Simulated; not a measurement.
# NbRu3 (Pm-3m): relaxation of cell and ions from a Python script

What cell does NbRu3 (Pm-3m) relax to? A script is to give a relaxation of cell and ions; the system is NbRu3 (Pm-3m).

Program: an electronic-structure code through its Python package. Level of theory: DFT LDA, plane waves, PAW. These are calculated values, not measurements.

## (1) The structure

The structure is cubic, space group Pm-3m (No. 221). The conventional cell has a = 3.880 Å, b = 3.880 Å, c = 3.880 Å, α = 90.00°, β = 90.00°, γ = 90.00°. Nb (site symmetry m-3m) is surrounded by 12 Ru at 2.74 Å. Ru (site symmetry 4/mmm) is surrounded by 4 Nb at 2.74 Å and 8 Ru at 2.74 Å.

The script holds or builds the structure itself.

## (2) The script

Input file vcrelax_nbru3.py:

```python
"""Cell relaxation of NbRu3."""

import json

import dft as az
import numpy as np
from pymatgen.core import Structure
from scipy.ndimage import map_coordinates

def edges_and_angles(cell):
    cell = np.asarray(cell)
    a, b, c = np.linalg.norm(cell, axis=1)
    cosines = cell[1] @ cell[2] / (b * c), cell[0] @ cell[2] / (a * c), cell[0] @ cell[1] / (a * b)
    return (a, b, c, *np.degrees(np.arccos(cosines)))


def main() -> None:
    system = (
        az.Lattice.cubic(3.88)
        .space_group(221)
        .atom("Nb", (0.0, 0.0, 0.0))
        .atom("Ru", (0.0, 0.5, 0.5))
    )

    # a pressure is positive in compression
    setup = (
        system.calculation()
        .kpoints(6, center="monkhorst-pack")
        .occupations("Gaussian", width=0.15)
        .mixing("msr1", preconditioner="local_kerker")
        .basis(320, xc_grid=2)
        .functional("lda")
        .relax(density_extrapolation="transplant", pressure=10 * az.kbar)
        .density()
    )
    result = setup.run(events_out="stream.ndjson")
    with open("stream.ndjson") as stream:
        events = [json.loads(line) for line in stream]
    steps = [e["data"] for e in events if e["event"] == "relax_step"]
    report = result.report
    print("step   energy (eV)     max comp. (eV/A)   P (GPa)  SCF")
    for s in steps:
        print(f"{s['step']:4d} {s['lagrangian_ev']:15.5f} {s['allowed_force_max_ev_ang']:12.4f} {s['pressure_gpa']:10.3f} {s['n_scf']:5d}")

    first, last = steps[0], steps[-1]
    symbols = [site.symbol for site in result.lattice.sites]
    print(f"energy gained {first['lagrangian_ev'] - last['lagrangian_ev']:.4f} eV in {len(steps) - 1} steps")
    for label, vectors in (("before", first["cell_ang"]), ("after", result.lattice.cell_ang)):
        print(label, "a b c (A) {:.4f} {:.4f} {:.4f}  angles {:.2f} {:.2f} {:.2f}".format(*edges_and_angles(vectors)), f" V = {abs(np.linalg.det(vectors)):.3f} A^3")
    print("final stress xx yy zz (GPa, compression positive):", np.round(np.diag(report["stress_gpa"]), 3) + 0.0)

    change = np.array(last["positions_ang"]) @ np.linalg.inv(last["cell_ang"]) - np.array(first["positions_ang"]) @ np.linalg.inv(first["cell_ang"])
    moved = np.linalg.norm(change @ np.array(last["cell_ang"]), axis=1)
    print("displacement within the cell, strain taken out (A):", " ".join(f"{s}:{d:.3f}" for s, d in zip(symbols, moved)))

    print("atom   start x y z (A)              end x y z (A)")
    for symbol, a, b in zip(symbols, first["positions_ang"], last["positions_ang"]):
        print(f"{symbol:3s}", " ".join(f"{v:8.4f}" for v in a), "  ", " ".join(f"{v:8.4f}" for v in b))

    print(f"free energy      {report['free_energy_ev']:.5f} eV")
    print(f"per atom         {report['free_energy_ev'] / len(result.lattice.sites):.5f} eV")
    print(f"SCF iterations   {report['n_iterations']}  (converged: {report['converged']})")

    final = Structure(result.lattice.cell_ang, [s.symbol for s in result.lattice.sites], [s.position_frac for s in result.lattice.sites])
    # the grid holds the pseudo-density, which differs from the true one inside the cores
    rho = result.density()
    total = sum(channel.density_e_per_ang3 for channel in rho.channels[:2])
    grid_cell = np.asarray(rho.fft_grid_basis) @ result.lattice.cell_ang
    partner = min(final.get_neighbors(final[0], 5.0), key=lambda n: n.nn_distance)
    line = np.linspace(final[0].coords, partner.coords, 9)
    points = (line @ np.linalg.inv(grid_cell)) * rho.dims
    values = map_coordinates(total, points.T, order=3, mode="grid-wrap")
    print(f"from {final[0].specie} to {partner.specie}, {partner.nn_distance:.3f} A")
    for t, value in zip(np.linspace(0, partner.nn_distance, 9), values):
        print(f"{t:7.3f} A  {value:9.4f} e/A^3")


if __name__ == "__main__":
    main()
```

## (3) Launch

Started as:

```console
$ python vcrelax_nbru3.py
```

The log of the run:

```text
DeckWarning: basis.ecutwfc = 320 eV is below the records' recommended 420 eV, and the density's cutoff is lower with it unless basis.ecutrho_ratio is high enough to keep the records' density cutoff: compare with a run at a higher cutoff
step   energy (eV)     max comp. (eV/A)   P (GPa)  SCF
   1    -21717.67713       0.0000    -11.941     6
   2    -21717.56520       0.0000     35.416     6
   3    -21717.83771       0.0000     -0.190     8
   4    -21717.84552       0.0000      1.045     4
   5    -21717.76213       0.0000     -1.202     6
   6    -21717.77673       0.0000      0.875     4
   7    -21717.77746       0.0000      1.000     4
   8    -21717.76958       0.0000      0.802     5
   9    -21717.77073       0.0000      0.993     3
  10    -21717.77073       0.0000      0.984     5
energy gained 0.0936 eV in 9 steps
before a b c (A) 3.8800 3.8800 3.8800  angles 90.00 90.00 90.00  V = 58.411 A^3
after a b c (A) 3.8224 3.8224 3.8224  angles 90.00 90.00 90.00  V = 55.850 A^3
final stress xx yy zz (GPa, compression positive): [0.984 0.984 0.984]
displacement within the cell, strain taken out (A): Nb:0.000 Ru:0.000 Ru:0.000 Ru:0.000
atom   start x y z (A)              end x y z (A)
Nb    0.0000   0.0000   0.0000      0.0000   0.0000  -0.0000
Ru    0.0000   1.9400   1.9400      0.0000   1.9112   1.9112
Ru    1.9400   0.0000   1.9400      1.9112   0.0000   1.9112
Ru    1.9400   1.9400   0.0000      1.9112   1.9112  -0.0000
free energy      -21717.77073 eV
per atom         -5429.44268 eV
SCF iterations   5  (converged: True)
from Nb to Ru, 2.703 A
  0.000 A     4.3544 e/A^3
  0.338 A     5.2371 e/A^3
  0.676 A     2.6704 e/A^3
  1.014 A     0.6153 e/A^3
  1.351 A     0.3803 e/A^3
  1.689 A     0.7365 e/A^3
  2.027 A     3.6377 e/A^3
  2.365 A     8.9058 e/A^3
  2.703 A    10.1173 e/A^3
```

(Warnings from the package without file and line.)

Run time: 6.4 s. Hardware: 1 thread of Arm Neoverse V2, shared host; peak memory 0.4 GiB.

Lines on the test bed's own set-up are left out of the output.

A comment line of the script is reworded here; the code is as run.

## (4) What the engine kept of the run

From the engine's report, whether the script printed it or not:

| item | value |
| --- | --- |
| SCF cycles in all | 51 |
| k-points solved | 10 |
| plane waves | 739 |
| bands | 37 |
| valence electrons | 61 |
| free energy (eV) | -21717.77073 |
| Fermi level (eV) | 22.499 |
| pressure (GPa; positive when compressed) | 0.98 |

## (5) Path of the relaxation

The steps of the relaxation:

```
step  energy from step 1 (eV/cell)  largest force component (eV/Å)  pressure (GPa)  volume (Å³)
   1                        0.0000                          0.0000          -11.94        58.41
   2                        0.1119                          0.0000           35.42        51.76
   3                       -0.1606                          0.0000           -0.19        56.43
   4                       -0.1684                          0.0000            1.05        56.24
   5                       -0.0850                          0.0000           -1.20        56.24
   6                       -0.0996                          0.0000            0.87        55.90
   7                       -0.1003                          0.0000            1.00        55.88
   8                       -0.0924                          0.0000            0.80        55.88
   9                       -0.0936                          0.0000            0.99        55.85
  10                       -0.0936                          0.0000            0.98        55.85
```

Step 1 is the start. Steps 5, 8, 10 each repeat the geometry before them on a plane-wave basis chosen anew, so the energy can jump there without any move. Step 2 was tried and not accepted. The cutoff lies under the recommended one, as the log warns, so the cell and pressures carry a basis error.

«Before» is this run's own start.

|  | before | after | change |
| --- | --- | --- | --- |
| a (Å) | 3.880 | 3.822 | -1.5 % |
| b (Å) | 3.880 | 3.822 | -1.5 % |
| c (Å) | 3.880 | 3.822 | -1.5 % |
| volume (Å³/atom) | 14.60 | 13.96 | -4.4 % |
| shortest distance (Å) | 2.744 | 2.703 | -1.5 % |
| space group (0.01 Å) | Pm-3m | Pm-3m | same |

Forces and stress were held to the start's 48 operations: a distortion of lower symmetry was not tested.

Under a set pressure the enthalpy E + pV is minimised, so E itself may rise.

## (6) The same input on the command line

The engine's input of that run, saved to a file, gives the whole log.

Input file input.yaml:

```yaml
crystal:
  lattice: { bravais: cubic, a: 3.88 }
  space_group: 221
  atoms:
    - { symbol: Nb, position: [0.0, 0.0, 0.0] }
    - { symbol: Ru, position: [0.0, 0.5, 0.5] }
basis:
  ecutwfc: 320.0
  xc_grid: 2
kpoints:
  mp_grid: { grid: [6, 6, 6], shift: [0.5, 0.5, 0.5] }
hamiltonian:
  xc: lda
scf:
  mixing: { algorithm: msr1, preconditioner: local_kerker }
  occupations: { method: gaussian, width: 0.15 }
relax:
  density_extrapolation: transplant
  cell: { p_target: 1.0 }
output:
  write_density: true
```

Started as:

```console
$ dft run input.yaml --threads 1 --pin off --max-ram 3072MiB --backend cpu --events-out ev --progress --plain --runs-dir out
```

The log of the run, cut to the lines that bear on the results:

```text
Warning: basis.ecutwfc = 320 eV is below the records' recommended 420 eV, and the density's cutoff is lower with it unless basis.ecutrho_ratio is high enough to keep the records' density cutoff: compare with a run at a higher cutoff
Warning: RAYON_NUM_THREADS=1 ignored (pool sized by the plan → 1); use --threads N
[...]
crystal.space_group: 221 is read as Pm-3m: the typed cell holds Nb1Ru3 (Nb 1a, Ru 3c). Least distances (Å): Nb–Nb 3.880, Nb–Ru 2.744, Ru–Ru 2.744
[...]
Pseudopotentials: kind: paw
Pseudopotential: Nb, paw, valence charge 13, recommended cutoff 420 eV (normal), Nb.paw
Pseudopotential: Ru, paw, valence charge 16, recommended cutoff 420 eV (normal), Ru.paw
Functional definition: SPW92
[...]
Crystal: 4 atoms, lattice volume = 58.411 Å³
Basis set: ecut = 320 eV, 751 PW (Γ), exchange–correlation on 48×48×48 points (8 copies of the dense FFT grid, shifted against one another)
Bands: 37, of which v1, the nominal top of the filled ones, is band 31 counted from 1 (30 counted from 0)
[...]
  atom   2  Ru     0.00000000     0.00000000     0.00000000
  atom   3  Ru     0.00000000    -0.00000000    -0.00000000
  atom   4  Ru     0.00000000    -0.00000000     0.00000000
[...]
--- Stress (GPa, compression-positive) ---
        0.984281      -0.000000      -0.000000
       -0.000000       0.984281       0.000000
       -0.000000       0.000000       0.984281
  P = ⅓ Tr σ = 0.9843 GPa (9.843 kbar)
--- Relaxed structure (7 steps of the walk, 6 accepted, 3 SCFs on fresh bases) ---
  F+E_penalty+E_count = -21717.77073187 eV   max|allowed force component| = 5.003e-29 eV/Å   (the final SCF, on the basis selected at the relaxed cell)
  cell:  # Å, volume = 55.8501 Å³
    - [3.8224459227312897, -6.743468060957055e-18, -1.2376292010075641e-17]
    - [2.273138401483792e-16, 3.82244592273129, -3.020011495486627e-18]
    - [2.2168101619926064e-16, 2.310372967138497e-16, 3.8224459227312897]
  atoms:
    - { symbol: Nb, position: [6.958373004693635e-48, 8.89084618339947e-48, -2.6378626279672804e-48] }
    - { symbol: Ru, position: [0.0, 0.5000000000000001, 0.5] }
    - { symbol: Ru, position: [0.5000000000000001, 0.0, 0.5] }
    - { symbol: Ru, position: [0.5000000000000001, 0.5000000000000001, 0.0] }
```

It took 5.7 s on 1 thread of Arm Neoverse V2, shared host; peak memory 0.28 GiB.

Script and command line differ by 0.000 meV in the energy.

## (7) Summary of results

```
                                                      quantity                value
final stress xx yy zz (GPa, compression positive) (as printed)  [0.984 0.984 0.984]
```

In words: The run has a cutoff under the recommended one, so its numbers aren't properties of the system. Notes:
- The cutoff lies under the one recommended for these potentials.
- Forces vanish by symmetry, so the ions can't move, and the end may be a saddle.
- Under the recommended cutoff a pressure can be off by several GPa, even in sign.
- Part of the cell is held or a pressure is applied, so the end point needn't be the zero-pressure lattice.
- At a fixed pressure a relaxation lowers the enthalpy F + PV, while F alone can rise.
- The mesh is modest for a metal, so energies can be off by several to tens of meV an atom and pressures by half a GPa or more; differences at equal mesh fare better.
- Energies along a relaxation are free energies. Rows at an unchanged volume are solved on a plane-wave basis chosen afresh for that cell, so the energy jumps there and such rows are no steps of the walk.
- The free energy holds a sizeable smearing term, which stands for no physical temperature.
- Symmetry holds the cell in this phase, whether or not it is the stable one at this pressure.
- The fields are valence quantities on the plane-wave grid; their values near the nuclei depend on the potentials.
